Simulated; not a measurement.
**CeO2 (Fm-3m): seeking the equilibrium cell**

Aim: the volume at which the pressure of CeO2 (Fm-3m) vanishes.

Computed with an electronic-structure code (DFT PBE+U (U_eff = 5 eV on Ce 4f), scalar-relativistic, plane waves, PAW, unless a step's input says otherwise).

### 1 The system as given

The structure is cubic, space group Fm-3m (No. 225). The conventional cell has a = 5.407 Å, b = 5.407 Å, c = 5.407 Å, α = 90.00°, β = 90.00°, γ = 90.00°. Ce (site symmetry m-3m) has 8 O at 2.34 Å as nearest neighbours. Around O (site symmetry -43m) lie 4 Ce at 2.34 Å.

As a file:

```
CELL_PARAMETERS angstrom
0.00000 2.70365 2.70365
2.70365 0.00000 2.70365
2.70365 2.70365 0.00000
ATOMIC_POSITIONS crystal
Ce 0.00000 0.00000 0.00000
O 0.25000 0.25000 0.25000
O 0.75000 0.75000 0.75000
```

### 2 First run, at the start cell

input.yaml reads:

```yaml
crystal:
  lattice:
    - [0.0, 2.70365, 2.70365]
    - [2.70365, 0.0, 2.70365]
    - [2.70365, 2.70365, 0.0]
  atoms:
    - { symbol: Ce, position: [0.0, 0.0, 0.0] }
    - { symbol: O, position: [0.25, 0.25, 0.25] }
    - { symbol: O, position: [0.75, 0.75, 0.75] }
basis:
  ecutwfc: 420
  ecutrho_ratio: 4
kpoints:
  mp_grid: { grid: [12, 12, 12] }
hamiltonian:
  xc: pbe
  hubbard: { sites: [{ species: Ce, l: f, u_eff: 5.0 }] }
scf:
  occupations: { method: gaussian, width: 0.05 }
output:
  forces: true
  stress: true
  eigenvalues: true
  populations: true
  hubbard: { sites: [{ species: Ce, l: f }] }
```

Started as:

```bash
$ dft run input.yaml --threads 4 --pin off --max-ram 10240MiB --backend cpu --events-out ev --progress --plain --runs-dir out
```

The runs that follow: Volume adjusted, run 2; Next volume, run 3.

**Question.** What will these runs give? Wanted: volume; pressure; conventional cell; gap on the mesh.

The runs gave:

| quantity | value |
| --- | --- |
| volume | 13.653 Å³/atom |
| pressure | 0.00 GPa |
| conventional cell | a = 5.472 Å, b = 5.472 Å, c = 5.472 Å, α = 90.00°, β = 90.00°, γ = 90.00° |
| gap on the mesh | 2.27 eV |

The volume went from 13.18 to 13.65 Å³/atom (+3.6 %), where 0.00 GPa is left. Measured lattice constant a of CeO2: 5.411 Å (powder; “Size Dependence of Lattice Parameter and Electronic Structure in CeO 2 Nanoparticles”, 2020, arxiv:2010.07939). This calculation gives 5.472 Å (+1.1 %). 2 values of this kind are on record in papers (5.40512 to 5.411 Å); this one was drawn at random among those near their median, those with a stated uncertainty first. The calculation has no thermal expansion or zero-point motion. Spin–orbit coupling is left out, though the cell holds Ce; it splits the 4f levels.

**Sources of the measured values.**

From “Size Dependence of Lattice Parameter and Electronic Structure in CeO 2 Nanoparticles”, 2020, arxiv:2010.07939, for a powder of CeO2: lattice constant a 5.411 ± 0.001 Å.

Timing: 3 timed runs behind this (PBE+U single point; inputs of 3 atoms) needed 3 to 3.1 s of wall time each, on 4 threads of Arm Neoverse V2. The hosts were shared, so the times are rough. The program was a development build.
